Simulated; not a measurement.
# AsH₂ (doublet): correlated methods under varied settings at angle H2–As1–H3 = 90.7°

What do other methods and options give for AsH₂ (doublet) at this geometry, and how long do they take?

Program: an electronic-structure code, Gaussian basis. Level of theory: the settings change from run to run. These are calculated values, not measurements.

11 further runs of the same task are left out: 7 that didn't finish, 4 set aside as unsound or not needed.

## Step 1: What is computed

The geometry derives from a PBE0/def2-TZVP stationary point (not a proven minimum). One angle is set to the value named; bond lengths are kept. No spin-orbit coupling is included. The filled d shell of As may be among the frozen orbitals whatever the setting's name suggests; the logs give the count.

3 atoms, charge 0, spin multiplicity 2.

Atoms are counted from 1 here; the program's logs count them from 0.

Bond lengths: As1–H2 1.526 Å, As1–H3 1.526 Å. Angles: H2–As1–H3 90.7°.

## Step 2: CCSD(T) on ROHF/cc-pVDZ

The input, in.yaml:

```yaml
crystal:
  periodic: [false, false, false]
  atoms:
    - {symbol: As, position_ang: [0.000000, -0.028104, 0.000000]}
    - {symbol: H, position_ang: [0.000000, 1.044500, -1.085897]}
    - {symbol: H, position_ang: [0.000000, 1.044492, 1.085904]}
basis:
  gaussian: {orbitals: cc-pVDZ}
magnetization: {spin_polarized: false, initial_magnetization: 1}
correlation: {method: ccsd_t, electrons: outside_noble_gas}
accuracy: high
scf: {lower_state_search: light}
```

The run is started by

```
$ dft run in.yaml --threads 1 --pin off --events-out ev --progress --plain --max-ram 2393MiB
```

Output, cut to the lines that bear on the results:

```text
Functional definition: HF
  name "HF"
  cite "Fock, Z. Phys. 61, 126 (1930) doi:10.1007/BF01340294"
  parent pbe
[...]
728 factors; integrals over basis functions are off by at most 4.5e-9 eV
[...]
mean field -60825.79439689 eV, -2235.3067148815 hartree, gradient 1.4e-8 eV, S^2 0.750000; 1 other end points of the search recorded, 0 dependent functions left out
determinant -60825.79439689 eV, -2235.3067148815 hartree, with singles and doubles -60829.23832790 eV, -2235.4332770117 hartree
determinant -60822.64051954 eV, -2235.1908120267 hartree, with singles and doubles -60826.17879426 eV, -2235.3208412243 hartree
14 core orbitals not correlated: weight in the atoms' cores, before any rotation towards them, 1.000 or more for the frozen orbitals, at most 0.000 for the correlated occupied ones
reference -60825.79439689 eV, -2235.3067148815 hartree; 4, 3 occupied and 19, 20 virtual orbitals, 728 factors
second order -2.72728782 eV of doubles, -0.06307981 eV of singles
cycle   1  -3.44399239 eV  change   -6.1e-5 eV  update   1.8e-4
[...]
cycle  14  -3.44402567 eV  change  -1.3e-11 eV  update  7.4e-10
perturbative correction -0.07005658 eV, -0.0025745319 hartree
Total energy: -60829.30847914 eV, -2235.4358550224 hartree
```

It took 4.2 s on 1 thread of Intel Xeon at 2.50GHz, shared host.

From the report: correlation -3.5141 eV; T1 0.017; largest double amplitude 0.07.

## Step 3: CCSDT(Q)/B on UHF/STO-3G

The input, in.yaml:

```yaml
crystal:
  periodic: [false, false, false]
  atoms:
    - {symbol: As, position_ang: [0.000000, -0.028104, 0.000000]}
    - {symbol: H, position_ang: [0.000000, 1.044500, -1.085897]}
    - {symbol: H, position_ang: [0.000000, 1.044492, 1.085904]}
basis:
  gaussian: {orbitals: STO-3G}
magnetization: {spin_polarized: true, initial_magnetization: 1}
hamiltonian: {pseudopotentials: {relativity: scalar}}
correlation: {method: ccsdt_q_b, electrons: valence}
```

The command is unchanged.

Output, cut to the lines that bear on the results:

```text
Functional definition: HF
  name "HF"
  cite "Fock, Z. Phys. 61, 126 (1930) doi:10.1007/BF01340294"
  parent pbe
[...]
227 factors; integrals over basis functions are off by at most 3.8e-8 eV
[...]
mean field -60668.67011771 eV, -2229.5325041243 hartree, gradient 4.4e-6 eV, S^2 0.758656; 0 other end points of the search recorded, 0 dependent functions left out
9 core orbitals not correlated: weight in the atoms' cores, before any rotation towards them, 1.000 or more for the frozen orbitals, at most 0.000 for the correlated occupied ones
reference -60668.67011771 eV, -2229.5325041243 hartree; 9, 8 occupied and 2, 3 virtual orbitals, 227 factors
second order -0.73794150 eV of doubles, -0.00000000 eV of singles
cycle   1  -0.99038905 eV  change   -2.5e-1 eV  update   4.6e-2
[...]
cycle  11  -1.15544681 eV  change    3.6e-7 eV  update   1.8e-6
perturbative correction -0.00000277 eV, -0.0000001016 hartree
Total energy: -60669.82556728 eV, -2229.5749661129 hartree
Relativity: scalar
```

It took 7 s on 1 thread of Intel Xeon at 2.50GHz, shared host.

From the report: ⟨S²⟩ of the determinant 0.759 (pure doublet: 0.75); correlation -1.1554 eV; T1 0.004; largest double amplitude 0.09.

## Step 4: CCSDT(Q) on UHF/cc-pVDZ

The input, in.yaml:

```yaml
crystal:
  periodic: [false, false, false]
  atoms:
    - {symbol: As, position_ang: [0.000000, -0.028104, 0.000000]}
    - {symbol: H, position_ang: [0.000000, 1.044500, -1.085897]}
    - {symbol: H, position_ang: [0.000000, 1.044492, 1.085904]}
basis:
  gaussian: {orbitals: cc-pVDZ}
magnetization: {spin_polarized: true, initial_magnetization: 1}
correlation: {method: ccsdt_q, electrons: outside_noble_gas, diis_vectors: 1}
scf: {lower_state_search: full}
```

Same command.

Output, cut to the lines that bear on the results:

```text
Functional definition: HF
  name "HF"
  cite "Fock, Z. Phys. 61, 126 (1930) doi:10.1007/BF01340294"
  parent pbe
[...]
713 factors; integrals over basis functions are off by at most 2.5e-7 eV
[...]
mean field -60825.90305963 eV, -2235.3107081636 hartree, gradient 1.9e-6 eV, S^2 0.762280; 5 other end points of the search recorded, 0 dependent functions left out
determinant -60825.90305963 eV, -2235.3107081636 hartree, with singles and doubles -60829.24327407 eV, -2235.4334587802 hartree
determinant -60822.78273676 eV, -2235.1960384132 hartree, with singles and doubles -60826.18365316 eV, -2235.3210197857 hartree
14 core orbitals not correlated: weight in the atoms' cores, before any rotation towards them, 1.000 or more for the frozen orbitals, at most 0.000 for the correlated occupied ones
reference -60825.90305963 eV, -2235.3107081636 hartree; 4, 3 occupied and 19, 20 virtual orbitals, 713 factors
second order -2.67668267 eV of doubles, -0.00000000 eV of singles
cycle   1  -3.15570787 eV  change   -4.8e-1 eV  update   5.6e-2
[...]
cycle  16  -3.42265458 eV  change   -2.2e-7 eV  update   7.0e-7
perturbative correction -0.00255372 eV, -0.0000938474 hartree
Total energy: -60829.32826793 eV, -2235.4365822470 hartree
```

Run time: 10 s. Hardware: 1 thread of Intel Xeon at 2.50GHz, shared host.

From the report: ⟨S²⟩ of the determinant 0.762 (pure doublet: 0.75); correlation -3.4252 eV; T1 0.011; largest double amplitude 0.07.

## Step 5: MP2 on UHF/cc-pVDZ

in.yaml, as its differences from that of step 4:

```diff
@@ -9,3 +9,3 @@
 magnetization: {spin_polarized: true, initial_magnetization: 1}
-correlation: {method: ccsdt_q, electrons: outside_noble_gas, diis_vectors: 1}
-scf: {lower_state_search: full}
+correlation: {method: mp2, electrons: outside_noble_gas}
+output: {forces: true}
```

Same command.

Output, cut to the lines that bear on the results:

```text
Functional definition: HF
  name "HF"
  cite "Fock, Z. Phys. 61, 126 (1930) doi:10.1007/BF01340294"
  parent pbe
[...]
417 factors; integrals over basis functions are off by at most 7.0e-4 eV
[...]
mean field -60825.90301153 eV, -2235.3107063957 hartree, gradient 2.5e-6 eV, S^2 0.762280; 0 other end points of the search recorded, 0 dependent functions left out
14 core orbitals not correlated: weight in the atoms' cores, before any rotation towards them, 1.000 or more for the frozen orbitals, at most 0.000 for the correlated occupied ones
reference -60825.90301153 eV, -2235.3107063957 hartree; 4, 3 occupied and 19, 20 virtual orbitals, 417 factors
second order -2.67666060 eV of doubles, -0.00000000 eV of singles
[...]
Total energy: -60828.57967213 eV, -2235.4090718585 hartree
Atom 0 at     0.000000    -0.028104     0.000000 Å, force    -0.000000     0.102119     0.000000 eV/Å
Atom 1 at     0.000000     1.044500    -1.085897 Å, force     0.000000    -0.051060     0.000029 eV/Å
Atom 2 at     0.000000     1.044492     1.085904 Å, force    -0.000000    -0.051060    -0.000030 eV/Å
Dipole moment:     0.000000     0.079855     0.000000 e Å
```

Wall time 1.8 s (1 thread of Intel Xeon at 2.50GHz, shared host).

From the report: ⟨S²⟩ of the determinant 0.762 (pure doublet: 0.75).

## Step 6: CCSDT(Q)/B on UHF/cc-pVDZ

in.yaml, as its differences from that of step 5:

```diff
@@ -9,3 +9,4 @@
 magnetization: {spin_polarized: true, initial_magnetization: 1}
-correlation: {method: mp2, electrons: outside_noble_gas}
-output: {forces: true}
+correlation: {method: ccsdt_q_b, electrons: outside_noble_gas}
+accuracy: high
+scf: {lower_state_search: full}
```

Launched as before.

Output, cut to the lines that bear on the results:

```text
Functional definition: HF
  name "HF"
  cite "Fock, Z. Phys. 61, 126 (1930) doi:10.1007/BF01340294"
  parent pbe
[...]
728 factors; integrals over basis functions are off by at most 4.5e-9 eV
[...]
mean field -60825.90305978 eV, -2235.3107081690 hartree, gradient 1.4e-8 eV, S^2 0.762280; 5 other end points of the search recorded, 0 dependent functions left out
determinant -60825.90305978 eV, -2235.3107081690 hartree, with singles and doubles -60829.24327442 eV, -2235.4334587931 hartree
determinant -60822.78273691 eV, -2235.1960384184 hartree, with singles and doubles -60826.18365349 eV, -2235.3210197978 hartree
14 core orbitals not correlated: weight in the atoms' cores, before any rotation towards them, 1.000 or more for the frozen orbitals, at most 0.000 for the correlated occupied ones
reference -60825.90305978 eV, -2235.3107081690 hartree; 4, 3 occupied and 19, 20 virtual orbitals, 728 factors
second order -2.67668268 eV of doubles, -0.00000000 eV of singles
cycle   1  -3.15570780 eV  change   -4.8e-1 eV  update   5.6e-2
[...]
cycle  21  -3.42265416 eV  change   3.2e-10 eV  update  8.7e-10
perturbative correction -0.00251361 eV, -0.0000923734 hartree
Total energy: -60829.32822754 eV, -2235.4365807626 hartree
```

Run time: 12 s. Hardware: 1 thread of Intel Xeon at 2.50GHz, shared host.

From the report: ⟨S²⟩ of the determinant 0.762 (pure doublet: 0.75); correlation -3.4252 eV; T1 0.011; largest double amplitude 0.07.

## Step 7: CASCI(1,8)/cc-pVDZ

The input, in.yaml:

```yaml
crystal:
  periodic: [false, false, false]
  atoms:
    - {symbol: As, position_ang: [0.000000, -0.028104, 0.000000]}
    - {symbol: H, position_ang: [0.000000, 1.044500, -1.085897]}
    - {symbol: H, position_ang: [0.000000, 1.044492, 1.085904]}
basis:
  gaussian: {orbitals: cc-pVDZ}
magnetization: {spin_polarized: false, initial_magnetization: 1}
correlation: {active_space: {window: {electrons: 1, orbitals: 8}, fixed_orbitals: true}}
output: {forces: true}
```

The command is unchanged.

Output, cut to the lines that bear on the results:

```text
Functional definition: HF
  name "HF"
  cite "Fock, Z. Phys. 61, 126 (1930) doi:10.1007/BF01340294"
  parent pbe
[...]
417 factors; integrals over basis functions are off by at most 7.0e-4 eV
[...]
mean field -60825.79434853 eV, -2235.3067131043 hartree, gradient 8.1e-6 eV, S^2 0.750000; 0 other end points of the search recorded, 0 dependent functions left out
reference -60825.79434853 eV, -2235.3067131043 hartree; 18, 17 occupied and 19, 20 virtual orbitals, 417 factors
state -60825.79434853 eV, -2235.3067131043 hartree
[...]
Total energy: -60825.79434853 eV, -2235.3067131043 hartree
Atom 0 at     0.000000    -0.028104     0.000000 Å, force    -0.000000     0.398475     0.000001 eV/Å
Atom 1 at     0.000000     1.044500    -1.085897 Å, force     0.000000    -0.199238     0.034134 eV/Å
Atom 2 at     0.000000     1.044492     1.085904 Å, force    -0.000000    -0.199237    -0.034135 eV/Å
Dipole moment:     0.000000     0.081235     0.000000 e Å
```

It took 1.3 s on 1 thread of Intel Xeon at 2.50GHz, shared host.

From the report: 2 determinants; active occupations 1.00, 0.00, 0.00, 0.00, 0.00, 0.00, 0.00, 0.00. With so small a space the active step adds no correlation: the energy is the mean field's.

## Step 8: CCSD(T) on ROHF/x2c-TZVPPall

in.yaml, as its differences from that of step 7:

```diff
@@ -7,5 +7,6 @@
 basis:
-  gaussian: {orbitals: cc-pVDZ}
+  gaussian: {orbitals: x2c-TZVPPall}
 magnetization: {spin_polarized: false, initial_magnetization: 1}
-correlation: {active_space: {window: {electrons: 1, orbitals: 8}, fixed_orbitals: true}}
+correlation: {method: ccsd_t, electrons: outside_noble_gas}
+scf: {omitted_lower_state_checks: [cluster_reference]}
 output: {forces: true}
```

Launched as before.

Output, cut to the lines that bear on the results:

```text
Functional definition: HF
  name "HF"
  cite "Fock, Z. Phys. 61, 126 (1930) doi:10.1007/BF01340294"
  parent pbe
[...]
471 factors; integrals over basis functions are off by at most 8.6e-4 eV
[...]
mean field -61502.20719428 eV, -2260.1644266965 hartree, gradient 4.7e-6 eV, S^2 0.750000; 0 other end points of the search recorded, 0 dependent functions left out
14 core orbitals not correlated: weight in the atoms' cores, before any rotation towards them, 1.000 or more for the frozen orbitals, at most 0.000 for the correlated occupied ones
reference -61502.20719428 eV, -2260.1644266965 hartree; 4, 3 occupied and 58, 59 virtual orbitals, 471 factors
second order -3.48366424 eV of doubles, -0.06814078 eV of singles
cycle   1  -4.01489953 eV  change   -4.6e-1 eV  update   5.1e-2
[...]
cycle  11  -4.18575923 eV  change    2.1e-7 eV  update   6.1e-7
perturbative correction -0.12978784 eV, -0.0047696151 hartree
[...]
Total energy: -61506.52274135 eV, -2260.3230201262 hartree
Relativity: scalar
Atom 0 at     0.000000    -0.028104     0.000000 Å, force     0.000000    -0.062881    -0.000000 eV/Å
Atom 1 at     0.000000     1.044500    -1.085897 Å, force     0.000000     0.031441    -0.038602 eV/Å
Atom 2 at     0.000000     1.044492     1.085904 Å, force     0.000000     0.031441     0.038602 eV/Å
Dipole moment:    -0.000000     0.043211     0.000000 e Å
Checks for a lower state left out: cluster_reference
```

It took 13 s on 1 thread of Intel Xeon at 2.50GHz, shared host; peak memory 0.31 GiB.

From the report: correlation -4.3155 eV; T1 0.018; largest double amplitude 0.06.

## Step 9: CCSDT(Q)/B on ROHF/cc-pVDZ

The input, in.yaml:

```yaml
crystal:
  periodic: [false, false, false]
  atoms:
    - {symbol: As, position_ang: [0.000000, -0.028104, 0.000000]}
    - {symbol: H, position_ang: [0.000000, 1.044500, -1.085897]}
    - {symbol: H, position_ang: [0.000000, 1.044492, 1.085904]}
basis:
  gaussian: {orbitals: cc-pVDZ}
magnetization: {spin_polarized: false, initial_magnetization: 1}
correlation: {method: ccsdt_q_b, electrons: outside_noble_gas}
```

The command is unchanged.

Output, cut to the lines that bear on the results:

```text
Functional definition: HF
  name "HF"
  cite "Fock, Z. Phys. 61, 126 (1930) doi:10.1007/BF01340294"
  parent pbe
[...]
713 factors; integrals over basis functions are off by at most 2.5e-7 eV
[...]
mean field -60825.79439675 eV, -2235.3067148761 hartree, gradient 1.8e-6 eV, S^2 0.750000; 1 other end points of the search recorded, 0 dependent functions left out
determinant -60825.79439675 eV, -2235.3067148761 hartree, with singles and doubles -60829.23832809 eV, -2235.4332770188 hartree
determinant -60822.64051940 eV, -2235.1908120215 hartree, with singles and doubles -60826.17879396 eV, -2235.3208412133 hartree
14 core orbitals not correlated: weight in the atoms' cores, before any rotation towards them, 1.000 or more for the frozen orbitals, at most 0.000 for the correlated occupied ones
reference -60825.79439675 eV, -2235.3067148761 hartree; 4, 3 occupied and 19, 20 virtual orbitals, 713 factors
second order -2.72728782 eV of doubles, -0.06307981 eV of singles
cycle   1  -3.27136984 eV  change   -4.8e-1 eV  update   5.5e-2
[...]
cycle  14  -3.52835322 eV  change   -3.2e-7 eV  update   1.4e-7
perturbative correction -0.00259919 eV, -0.0000955184 hartree
Total energy: -60829.32534915 eV, -2235.4364749837 hartree
```

Wall time 11 s (1 thread of Intel Xeon at 2.50GHz, shared host).

From the report: correlation -3.5310 eV; T1 0.017; largest double amplitude 0.07.

## Step 10: CISDT/cc-pVDZ

in.yaml, as its differences from that of step 9:

```diff
@@ -9,2 +9,3 @@
 magnetization: {spin_polarized: false, initial_magnetization: 1}
-correlation: {method: ccsdt_q_b, electrons: outside_noble_gas}
+correlation: {active_space: {ras: {orbitals: [3, 1, 19], electrons: 7, max_holes: 3, max_particles: 3}, fixed_orbitals: true}}
+output: {forces: true}
```

Launched as before.

Output, cut to the lines that bear on the results:

```text
Functional definition: HF
  name "HF"
  cite "Fock, Z. Phys. 61, 126 (1930) doi:10.1007/BF01340294"
  parent pbe
[...]
417 factors; integrals over basis functions are off by at most 7.0e-4 eV
[...]
mean field -60825.79434853 eV, -2235.3067131043 hartree, gradient 8.1e-6 eV, S^2 0.750000; 0 other end points of the search recorded, 0 dependent functions left out
reference -60825.79434853 eV, -2235.3067131043 hartree; 18, 17 occupied and 19, 20 virtual orbitals, 417 factors
state -60829.20507134 eV, -2235.4320548557 hartree
[...]
Total energy: -60829.20507134 eV, -2235.4320548557 hartree
Atom 0 at     0.000000    -0.028104     0.000000 Å, force    -0.000000    -0.102858    -0.000000 eV/Å
Atom 1 at     0.000000     1.044500    -1.085897 Å, force     0.000000     0.051429    -0.093399 eV/Å
Atom 2 at     0.000000     1.044492     1.085904 Å, force    -0.000000     0.051429     0.093399 eV/Å
Dipole moment:     0.000000     0.070400     0.000000 e Å
```

It took 4.9 s on 1 thread of Intel Xeon at 2.50GHz, shared host.

From the report: 40,608 determinants.

## Step 11: The runs in one table

Where basis and cores are those of an earlier FCI/cc-pVDZ run (-60829.3256 eV), and the state is the same kind, the miss against it is given.

| level | correlated | functions | energy (eV) | from FCI (meV) | time |
| --- | --- | --- | --- | --- | --- |
| CCSD(T) on ROHF/cc-pVDZ | outside noble gas | 37 | -60829.3085 | 17.1 | 4.2 s |
| CCSDT(Q)/B on UHF/STO-3G (relativity set) | valence | 20 | -60669.8256 |  | 7 s |
| CCSDT(Q) on UHF/cc-pVDZ | outside noble gas | 37 | -60829.3283 | -2.7 | 10 s |
| MP2 on UHF/cc-pVDZ | outside noble gas | 37 | -60828.5797 | 745.9 | 1.8 s |
| CCSDT(Q)/B on UHF/cc-pVDZ | outside noble gas | 37 | -60829.3282 | -2.6 | 12 s |
| CASCI(1,8)/cc-pVDZ |  | 37 | -60825.7943 | 3531.2 | 1.3 s |
| CCSD(T) on ROHF/x2c-TZVPPall | outside noble gas | 76 | -61506.5227 |  | 13 s |
| CCSDT(Q)/B on ROHF/cc-pVDZ | outside noble gas | 37 | -60829.3253 | 0.2 | 11 s |
| CISDT/cc-pVDZ | outside noble gas | 37 | -60829.2051 | 120.5 | 4.9 s |

## Step 12: Summary of results

| quantity | value |
| --- | --- |
| runs | 9 |
| quickest | CASCI(1,8)/cc-pVDZ, 1.3 s |
| slowest | CCSD(T) on ROHF/x2c-TZVPPall, 13 s |

Total energies in different bases, with other cores or another treatment of relativity can't be set against each other. CCSD(T) on ROHF/x2c-TZVPPall took 10 times as long as CASCI(1,8)/cc-pVDZ; the jobs differ in more than the method. Among the correlated runs with a miss given, it spans -3 to +746 meV. Hartree-Fock, CASSCF and CASCI lack dynamic correlation by design.
